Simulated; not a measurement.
# BN: convergence and cost, part 3 of 4

The task, for BN: test the fraction of exact exchange in PBE0, then test the k mesh of PBE0.

DFT PBE, scalar-relativistic, plane waves, PAW for the base; runs at other levels say so in their headings and inputs. Earlier steps stand in the parts before. Steps at another level of theory say so in their titles or inputs.

## Step 8: K mesh of PBE0 set to 4×4×4

input.yaml

```yaml
crystal:
  lattice:
    - [0.0, 3.49531583, 2.16609124]
    - [1.2516321, 0.0, 2.16609124]
    - [1.2516321, 3.49531583, 0.0]
  atoms:
    - { symbol: B, position: [4.865e-05, 4.865e-05, 0.99995135] }
    - { symbol: "N", position: [0.66665134, 0.66665134, 0.33334866] }
basis:
  ecutwfc: 420
kpoints:
  mp_grid: { grid: [4, 4, 4] }
hamiltonian:
  xc: pbe0
scf:
  occupations: { method: gaussian, width: 0.02 }
output:
  forces: true
  stress: true
  eigenvalues: true
```

On the command line:

```
dft run input.yaml --threads 1 --pin off --max-ram 2560MiB --backend cpu --events-out ev --progress --plain --runs-dir out
```

The program printed:

```text
Warning: output.stress: scf.convergence.dr2_threshold = 1e-7 eV (the SCF's general default) is looser than the 2e-10 eV advised for a printed stress (1e-10 eV for each atom of the cell: 2). What an SCF threshold leaves in a stress goes as its square root, and in the free energy as the threshold itself, and one threshold admits the most on a small cell: of the crystals measured, under no hybrid functional and no lock of the moments, on runs that ended without the residual-converged pass, on stresses that held no estimate of that error, the worst erred by over 100 MPa in a component at 1e-7 eV an atom and by under 5 at 1e-10. Set scf.convergence.dr2_threshold to 2e-10 eV or tighter. The threshold is an SCF's pass mark: one that does not reach it within its budget of iterations ends unconverged, or closes short of it on a stop that the run arms, and scf.convergence.dr2_threshold's page says what that costs each kind of run
Warning: output.stress: scf.exx.energy_threshold = 1e-6 eV is looser than the 2e-8 eV advised for a stress under a hybrid functional (1e-8 eV for each atom of the cell: 2). Every SCF of the exchange loop can meet its threshold on dr2 while the loop round them stops early: no threshold on dr2 bounds what that leaves in the stress. Set scf.exx.energy_threshold to 2e-8 eV or tighter. The threshold is the loop's pass mark: a loop that does not reach it within its budget of cycles ends unconverged, and scf.exx.energy_threshold's page has the law
Warning: RAYON_NUM_THREADS=1 ignored (pool sized by the plan → 1); use --threads N
Engine: dft, x86_64-unknown-linux-gnu
Pseudopotentials: kind: paw
Pseudopotential: B, paw, valence charge 3, recommended cutoff 420 eV (normal), B.paw
Pseudopotential: N, paw, valence charge 5, recommended cutoff 420 eV (normal), N.paw
Functional definition: PBE0
  parameter a = 0.25
  parameter kappa = 0.804
  parameter beta = 0.06672455060314922
  exchange = (1 - a)*pbe_x(kappa = kappa, mu = beta*pi^2/3) + a*exact_x
  correlation = pbe_c(beta = beta)
Crystal: 2 atoms, lattice volume = 18.953 Å³
Basis set: ecut = 420 eV, 365 PW (Γ), exchange–correlation on 60×36×50 points (8 copies of the dense FFT grid, shifted against one another)
Bands: 8, of which v1, the nominal top of the filled ones, is band 4 counted from 1 (3 counted from 0)
Symmetry: 4 space group operations
Space group: Fmm2 (ITA 42), of the structure as read, at distance tolerance 2.7e-5 Å
k-points: 18 of 64 (time reversal used)
Non-local potential: B, projectors of the file, l = 0: 2, l = 1: 2, l = 2: 1
Non-local potential: N, projectors of the file, l = 0: 2, l = 1: 2, l = 2: 1
PAW form: soft (Blöchl's): semilocal exchange-correlation on the pseudo side does not see the compensation charge
PAW frozen core: B, regenerated for the run's functional, and the local potential with it (the file was generated under x = pbe(κ = 0.804, μ = 0.2195149727645171), c = pbe(β = 0.06672455060314922))
PAW frozen core: N, regenerated for the run's functional, and the local potential with it (the file was generated under x = pbe(κ = 0.804, μ = 0.2195149727645171), c = pbe(β = 0.06672455060314922))
PAW one-centre angular grid: B, 110 points (default); XC on 64 Gauss nodes
PAW one-centre angular grid: N, 110 points (default); XC on 64 Gauss nodes
Initial density: superposition of atomic densities (neutral atoms: chi_scale 0, normalization atom), corrected by the library's trained network
Initial wavefunctions: pseudopotential atomic-orbital guess
Functional: x = pbe(κ = 0.804, μ = 0.2195149727645171), c = pbe(β = 0.06672455060314922), warm-up for x = 0.75 pbe(κ = 0.804, μ = 0.2195149727645171) + 0.25 exact, c = pbe(β = 0.06672455060314922)
SCF iter   1: F=—  HF=-542.395221 eV  |F-HF|=—  |Δ(HF+E_count)|=         —  Δρ=2.67e-3  dr2=4.86e-4  ethr=1.77e-3  ⟨swp⟩=2.2  Hψ=994  notcnv=0
preconditioner: auto → none  [insulator: Δε(μ)=4.361 eV  Ē_g=18.513 eV  σ=0.020 eV  W_gap=1.00  n_scr=2 (ndim 8)  ℏωp=24.1 eV  f_vac=0.044  D(μ)=0.00/eV (n_scr^D=0)]
SCF iter   2: F=-542.395917 eV  HF=-542.395728 eV  |F-HF|=1.88e-4  |Δ(HF+E_count)|=   5.07e-4  Δρ=1.15e-3  dr2=6.47e-5  ethr=6.07e-6  ⟨swp⟩=2.9  Hψ=313  notcnv=0  defer=1
SCF 1 stopped early in 2 iterations: F = -542.395917 eV  dr2 = 6.47e-5
Initial density: handed on by an earlier stage of this run
Initial wavefunctions: those handed on with the density
Functional: x = 0.75 pbe(κ = 0.804, μ = 0.2195149727645171) + 0.25 exact, c = pbe(β = 0.06672455060314922)
Frozen-core exchange: fock
SCF iter   1: F=—  HF=-542.620746 eV  |F-HF|=—  |Δ(HF+E_count)|=         —  Δρ=7.37e-3  dr2=6.97e-3  ethr=8.09e-6  ⟨swp⟩=5.8  Hψ=662  notcnv=0
preconditioner: auto → none  [insulator: Δε(μ)=6.422 eV  Ē_g=21.684 eV  σ=0.020 eV  W_gap=1.00  n_scr=2 (ndim 8)  ℏωp=24.1 eV  f_vac=0.042  D(μ)=0.00/eV (n_scr^D=0)]
SCF iter   2: F=—  HF=-542.618500 eV  |F-HF|=—  |Δ(HF+E_count)|=   2.25e-3  Δρ=3.47e-3  dr2=1.38e-3  ethr=8.09e-6  ⟨swp⟩=3.0  Hψ=390  notcnv=0
SCF iter   3: F=—  HF=-542.621974 eV  |F-HF|=—  |Δ(HF+E_count)|=   3.47e-3  Δρ=1.88e-3  dr2=5.88e-4  ethr=8.09e-6  ⟨swp⟩=3.4  Hψ=316  notcnv=0  defer=2
iter 4 solved again at ethr=5.11e-8 eV; its pass at ethr=6.79e-6 eV (dr2=4.09e-6 eV) is discarded
SCF iter   4: F=—  HF=-542.621800 eV  |F-HF|=—  |Δ(HF+E_count)|=   1.73e-4  Δρ=2.42e-4  dr2=3.08e-5  ethr=5.11e-8  ⟨swp⟩=3.0  Hψ=542  notcnv=0
SCF iter   5: F=—  HF=-542.621909 eV  |F-HF|=—  |Δ(HF+E_count)|=   1.08e-4  Δρ=3.53e-4  dr2=2.16e-5  ethr=5.11e-8  ⟨swp⟩=3.3  Hψ=283  notcnv=0  defer=1
SCF iter   6: F=-542.621903 eV  HF=-542.621903 eV  |F-HF|=8.42e-8  |Δ(HF+E_count)|=   5.88e-6  Δρ=3.78e-5  dr2=1.49e-6  ethr=5.11e-8  ⟨swp⟩=3.0  Hψ=288  notcnv=0
SCF 2 stopped early in 6 iterations: F = -542.621903 eV  dr2 = 1.49e-6
  Residual-converged pass: ⟨swp⟩=3.3  Hψ=294  notcnv=0  max |occ|·‖R‖ = 5.6e-6 eV (tolerance 6.7e-6 eV)  dr2=1.49e-6  dr2_onsite=5.87e-9  max |Δocc| = 0.0e0
hybrid outer 1: dexx = +4.268e-3 eV, tail = 1.01e-5 eV
Frozen-core exchange: fock
SCF iter   1: F=—  HF=-542.621967 eV  |F-HF|=—  |Δ(HF+E_count)|=         —  Δρ=7.24e-5  dr2=6.23e-7  ethr=6.34e-7  ⟨swp⟩=3.6  Hψ=342  notcnv=0
preconditioner: auto → none  [insulator: Δε(μ)=6.420 eV  Ē_g=21.681 eV  σ=0.020 eV  W_gap=1.00  n_scr=2 (ndim 8)  ℏωp=24.1 eV  f_vac=0.045  D(μ)=0.00/eV (n_scr^D=0)]
SCF iter   2: F=—  HF=-542.621967 eV  |F-HF|=—  |Δ(HF+E_count)|=   1.14e-7  Δρ=2.14e-5  dr2=1.16e-7  ethr=6.21e-9  ⟨swp⟩=3.0  Hψ=267  notcnv=0
SCF iter   3: F=—  HF=-542.621967 eV  |F-HF|=—  |Δ(HF+E_count)|=   3.49e-7  Δρ=1.79e-5  dr2=4.62e-8  ethr=2.69e-10  ⟨swp⟩=3.2  Hψ=309  notcnv=0  defer=1
SCF iter   4: F=-542.621967 eV  HF=-542.621967 eV  |F-HF|=1.48e-9  |Δ(HF+E_count)|=   1.27e-9  Δρ=4.40e-6  dr2=2.33e-9  ethr=2.69e-10  ⟨swp⟩=3.1  Hψ=255  notcnv=0  defer=1
SCF 3 converged in 4 iterations: F = -542.621967 eV  dr2 = 2.33e-9
  Residual-converged pass: ⟨swp⟩=3.7  Hψ=302  notcnv=0  max |occ|·‖R‖ = 4.3e-7 eV (tolerance 4.4e-7 eV)  dr2=2.26e-9  dr2_onsite=1.01e-10  max |Δocc| = 0.0e0
hybrid outer 2: dexx = +4.809e-7 eV, tail = 8.16e-9 eV, Δε = 1.89e-3 eV (about 6.01e-5 eV left of the loop's levels), ΔF = 3.67e-4 eV/Å (tail 2.54e-4)
hybrid SCF converged: 2 outer / 10 inner (+2 warm-up), last move |dexx| = 4.81e-7 eV, tail = 8.16e-9 eV
Stability not checked: this state was not tested for a lower state beside it, because the functional holds exact exchange (a hybrid, or Hartree-Fock), whose exchange loop this test does not read (fock_operator; see scf.lower_state_search)
Free energy (F): -542.621967 eV
Frozen-core exchange: fock
Harris-Foulkes:  -542.621967 eV  (|F-HF|=1.48e-9)
Internal energy: -542.621967 eV  (E = F + TS)
E sigma→0 (E₀):  -542.621967 eV
Fermi energy:    5.779224 eV
--- Per-component energies (eV) ---
  E_band       = -38.915814
  E_kinetic    = 183.595263
  E_local      = -372.762117  (includes V_loc(G=0)·N_el)
  E_nonlocal   = 56.831967
  E_hartree    = 123.263044
  E_xc         = -71.444445
  E_vxc        = -88.581894  (∫ρ·V_xc dr)
  E_exx        = -22.709159  (= α·E_x^exact, valence–valence)
  E_paw        = -205.078623  (= ΣΔE_a)
  E_vpaw       = -19.106141  (= ΣTr[D̂ρ^β])
  E_aug_tail   = 0.000099  (compensation charges beyond the density's cutoff)
  E_ewald      = -234.283781
  E_core_change = -0.034215  (= ΣΔE_core)
  E_smearing   = -0.000000  (= −TS)
  E_closure    = -0.000000  (closes the sum)
  Σ components = -542.621967   (vs F -542.621967, Δ=1.14e-13)
--- Forces (eV/Å), atoms counted from 1 ---
  atom   1  B     -0.00000000     0.00000000     0.01129684
  atom   2  N      0.00000000    -0.00000000    -0.01129066
  max |Σ_I F_I| component: 6.18e-6 eV/Å
--- Stress (GPa, compression-positive) ---
       -3.167393       0.000000       0.000000
        0.000000       1.278535      -0.000000
        0.000000      -0.000000      -3.113092
  P = ⅓ Tr σ = -1.6673 GPa (-16.673 kbar)
--- Band table (eV; the first three rows and the last of 18) ---
  k-point 0: bands = ["-16.5616", "-1.7889", "1.4419", "1.4506", "9.8701", "17.2089", "17.2771", "19.1476"]
  k-point 1: bands = ["-15.2671", "-2.6416", "-0.4356", "-0.3023", "12.2356", "15.2003", "16.7212", "22.0021"]
  k-point 2: bands = ["-13.1142", "-6.8019", "-1.5945", "2.0309", "9.8690", "15.3247", "18.7207", "21.0433"]
  k-point 17: bands = ["-13.1601", "-6.8963", "-1.5879", "2.5694", "11.1896", "14.8368", "17.4947", "19.0129"]
```

It took 9.7 s on 1 thread of Intel Xeon at 2.70GHz, shared host; peak memory 0.44 GiB.

Read-out: -271.3110 eV/atom at zero smearing, pressure -1.67 GPa, largest force 0.011 eV/Å and a gap of 6.42 eV on the mesh.

## Step 9: K mesh of PBE0 set to 6×6×6

Edit input.yaml of step 8 so:

```diff
@@ -11,3 +11,3 @@
 kpoints:
-  mp_grid: { grid: [4, 4, 4] }
+  mp_grid: { grid: [6, 6, 6] }
 hamiltonian:
```

On the command line:

```
dft run input.yaml --threads 1 --pin off --max-ram 2560MiB --backend cpu --events-out ev --progress --plain --runs-dir out
```

The program printed:

```text
Warning: output.stress: scf.convergence.dr2_threshold = 1e-7 eV (the SCF's general default) is looser than the 2e-10 eV advised for a printed stress (1e-10 eV for each atom of the cell: 2). What an SCF threshold leaves in a stress goes as its square root, and in the free energy as the threshold itself, and one threshold admits the most on a small cell: of the crystals measured, under no hybrid functional and no lock of the moments, on runs that ended without the residual-converged pass, on stresses that held no estimate of that error, the worst erred by over 100 MPa in a component at 1e-7 eV an atom and by under 5 at 1e-10. Set scf.convergence.dr2_threshold to 2e-10 eV or tighter. The threshold is an SCF's pass mark: one that does not reach it within its budget of iterations ends unconverged, or closes short of it on a stop that the run arms, and scf.convergence.dr2_threshold's page says what that costs each kind of run
Warning: output.stress: scf.exx.energy_threshold = 1e-6 eV is looser than the 2e-8 eV advised for a stress under a hybrid functional (1e-8 eV for each atom of the cell: 2). Every SCF of the exchange loop can meet its threshold on dr2 while the loop round them stops early: no threshold on dr2 bounds what that leaves in the stress. Set scf.exx.energy_threshold to 2e-8 eV or tighter. The threshold is the loop's pass mark: a loop that does not reach it within its budget of cycles ends unconverged, and scf.exx.energy_threshold's page has the law
Warning: RAYON_NUM_THREADS=1 ignored (pool sized by the plan → 1); use --threads N
[... 10 set-up lines as earlier in the session ...]
Crystal: 2 atoms, lattice volume = 18.953 Å³
Basis set: ecut = 420 eV, 365 PW (Γ), exchange–correlation on 60×36×50 points (8 copies of the dense FFT grid, shifted against one another)
Bands: 8, of which v1, the nominal top of the filled ones, is band 4 counted from 1 (3 counted from 0)
[... 2 set-up lines as earlier in the session ...]
k-points: 46 of 216 (time reversal used)
[... 10 set-up lines as earlier in the session ...]
SCF iter   1: F=—  HF=-542.411594 eV  |F-HF|=—  |Δ(HF+E_count)|=         —  Δρ=1.98e-3  dr2=2.95e-4  ethr=1.77e-3  ⟨swp⟩=2.0  Hψ=2555  notcnv=0
preconditioner: auto → none  [insulator: Δε(μ)=3.837 eV  Ē_g=18.473 eV  σ=0.020 eV  W_gap=1.00  n_scr=2 (ndim 8)  ℏωp=24.1 eV  f_vac=0.044  D(μ)=0.00/eV (n_scr^D=0)]
SCF iter   2: F=-542.412338 eV  HF=-542.412139 eV  |F-HF|=1.99e-4  |Δ(HF+E_count)|=   5.45e-4  Δρ=8.67e-4  dr2=3.73e-5  ethr=3.68e-6  ⟨swp⟩=3.4  Hψ=885  notcnv=0  defer=2
SCF 1 stopped early in 2 iterations: F = -542.412338 eV  dr2 = 3.73e-5
[... 3 set-up lines as earlier in the session ...]
Frozen-core exchange: fock
SCF iter   1: F=—  HF=-542.636187 eV  |F-HF|=—  |Δ(HF+E_count)|=         —  Δρ=7.36e-3  dr2=6.92e-3  ethr=4.66e-6  ⟨swp⟩=6.4  Hψ=1763  notcnv=0
preconditioner: auto → none  [insulator: Δε(μ)=5.810 eV  Ē_g=21.625 eV  σ=0.020 eV  W_gap=1.00  n_scr=2 (ndim 8)  ℏωp=24.1 eV  f_vac=0.042  D(μ)=0.00/eV (n_scr^D=0)]
SCF iter   2: F=—  HF=-542.633928 eV  |F-HF|=—  |Δ(HF+E_count)|=   2.26e-3  Δρ=3.45e-3  dr2=1.43e-3  ethr=4.66e-6  ⟨swp⟩=3.3  Hψ=1018  notcnv=0
SCF iter   3: F=—  HF=-542.637727 eV  |F-HF|=—  |Δ(HF+E_count)|=   3.80e-3  Δρ=1.91e-3  dr2=6.29e-4  ethr=4.66e-6  ⟨swp⟩=3.3  Hψ=842  notcnv=0  defer=3
iter 4 solved again at ethr=6.61e-8 eV; its pass at ethr=4.66e-6 eV (dr2=5.29e-6 eV) is discarded
SCF iter   4: F=—  HF=-542.637538 eV  |F-HF|=—  |Δ(HF+E_count)|=   1.89e-4  Δρ=2.42e-4  dr2=2.85e-5  ethr=6.61e-8  ⟨swp⟩=2.9  Hψ=1384  notcnv=0
SCF iter   5: F=—  HF=-542.637637 eV  |F-HF|=—  |Δ(HF+E_count)|=   9.92e-5  Δρ=3.31e-4  dr2=1.89e-5  ethr=6.61e-8  ⟨swp⟩=3.1  Hψ=715  notcnv=0
SCF iter   6: F=-542.637632 eV  HF=-542.637632 eV  |F-HF|=3.94e-9  |Δ(HF+E_count)|=   5.05e-6  Δρ=3.17e-5  dr2=1.36e-6  ethr=6.61e-8  ⟨swp⟩=3.0  Hψ=734  notcnv=0
SCF 2 stopped early in 6 iterations: F = -542.637632 eV  dr2 = 1.36e-6
  Residual-converged pass: ⟨swp⟩=3.4  Hψ=755  notcnv=0  max |occ|·‖R‖ = 6.5e-6 eV (tolerance 6.7e-6 eV)  dr2=1.35e-6  dr2_onsite=7.73e-9  max |Δocc| = 0.0e0
hybrid outer 1: dexx = +4.259e-3 eV, tail = 9.56e-6 eV
Frozen-core exchange: fock
SCF iter   1: F=—  HF=-542.637691 eV  |F-HF|=—  |Δ(HF+E_count)|=         —  Δρ=7.05e-5  dr2=6.59e-7  ethr=5.98e-7  ⟨swp⟩=3.6  Hψ=891  notcnv=0
preconditioner: auto → none  [insulator: Δε(μ)=5.821 eV  Ē_g=21.623 eV  σ=0.020 eV  W_gap=1.00  n_scr=2 (ndim 8)  ℏωp=24.1 eV  f_vac=0.046  D(μ)=0.00/eV (n_scr^D=0)]
SCF iter   2: F=—  HF=-542.637691 eV  |F-HF|=—  |Δ(HF+E_count)|=   1.59e-7  Δρ=1.56e-5  dr2=7.78e-8  ethr=7.07e-9  ⟨swp⟩=3.0  Hψ=665  notcnv=0
SCF iter   3: F=—  HF=-542.637691 eV  |F-HF|=—  |Δ(HF+E_count)|=   2.34e-7  Δρ=1.25e-5  dr2=1.67e-8  ethr=1.71e-10  ⟨swp⟩=3.4  Hψ=835  notcnv=0  defer=1
SCF iter   4: F=-542.637691 eV  HF=-542.637691 eV  |F-HF|=1.62e-10  |Δ(HF+E_count)|=   3.78e-9  Δρ=3.24e-6  dr2=5.74e-10  ethr=1.71e-10  ⟨swp⟩=3.0  Hψ=635  notcnv=0  defer=1
SCF 3 converged in 4 iterations: F = -542.637691 eV  dr2 = 5.74e-10
  Residual-converged pass: ⟨swp⟩=3.4  Hψ=760  notcnv=0  max |occ|·‖R‖ = 4.4e-7 eV (tolerance 4.4e-7 eV)  dr2=5.59e-10  dr2_onsite=7.80e-11  max |Δocc| = 0.0e0
hybrid outer 2: dexx = +3.291e-7 eV, tail = 4.24e-9 eV, Δε = 2.39e-3 eV (about 5.82e-5 eV left of the loop's levels), ΔF = 1.43e-4 eV/Å (tail 1.24e-4)
hybrid SCF converged: 2 outer / 10 inner (+2 warm-up), last move |dexx| = 3.29e-7 eV, tail = 4.24e-9 eV
Stability not checked: this state was not tested for a lower state beside it, because the functional holds exact exchange (a hybrid, or Hartree-Fock), whose exchange loop this test does not read (fock_operator; see scf.lower_state_search)
Free energy (F): -542.637691 eV
Frozen-core exchange: fock
Harris-Foulkes:  -542.637691 eV  (|F-HF|=1.62e-10)
Internal energy: -542.637691 eV  (E = F + TS)
E sigma→0 (E₀):  -542.637691 eV
Fermi energy:    6.067744 eV
--- Per-component energies (eV) ---
  E_band       = -38.943840
  E_kinetic    = 183.502732
  E_local      = -372.720784  (includes V_loc(G=0)·N_el)
  E_nonlocal   = 56.882691
  E_hartree    = 123.251997
  E_xc         = -71.454267
  E_vxc        = -88.594400  (∫ρ·V_xc dr)
  E_exx        = -22.707194  (= α·E_x^exact, valence–valence)
  E_paw        = -205.074968  (= ΣΔE_a)
  E_vpaw       = -19.103588  (= ΣTr[D̂ρ^β])
  E_aug_tail   = 0.000099  (compensation charges beyond the density's cutoff)
  E_ewald      = -234.283781
  E_core_change = -0.034215  (= ΣΔE_core)
  E_smearing   = -0.000000  (= −TS)
  E_closure    = -0.000000  (closes the sum)
  Σ components = -542.637691   (vs F -542.637691, Δ=0.00e0)
--- Forces (eV/Å), atoms counted from 1 ---
  atom   1  B     -0.00000000     0.00000000     0.00935564
  atom   2  N      0.00000000    -0.00000000    -0.00935664
  max |Σ_I F_I| component: 1.00e-6 eV/Å
--- Stress (GPa, compression-positive) ---
       -3.029998       0.000000       0.000000
        0.000000       1.304203      -0.000000
        0.000000      -0.000000      -3.027232
  P = ⅓ Tr σ = -1.5843 GPa (-15.843 kbar)
--- Band table (eV; the first three rows and the last of 46) ---
  k-point 0: bands = ["-16.5637", "-1.7928", "1.4534", "1.4620", "9.8677", "17.1972", "17.2654", "19.1459"]
  k-point 1: bands = ["-15.9717", "-1.1946", "-0.6812", "0.4970", "11.0630", "16.8874", "17.1493", "19.5681"]
  k-point 2: bands = ["-14.3875", "-4.5961", "-0.9824", "0.5438", "12.2403", "14.4583", "16.7669", "23.5079"]
  k-point 45: bands = ["-13.1614", "-6.8982", "-1.5814", "2.5826", "11.1805", "14.8291", "17.4940", "19.0109"]
```

Wall time 27 s (1 thread of Intel Xeon at 2.70GHz, shared host); peak memory 0.74 GiB.

Result: -271.3188 eV/atom at zero smearing, pressure -1.58 GPa, largest force 0.009 eV/Å and a gap of 5.82 eV on the mesh.

[end of part 3 of 4]
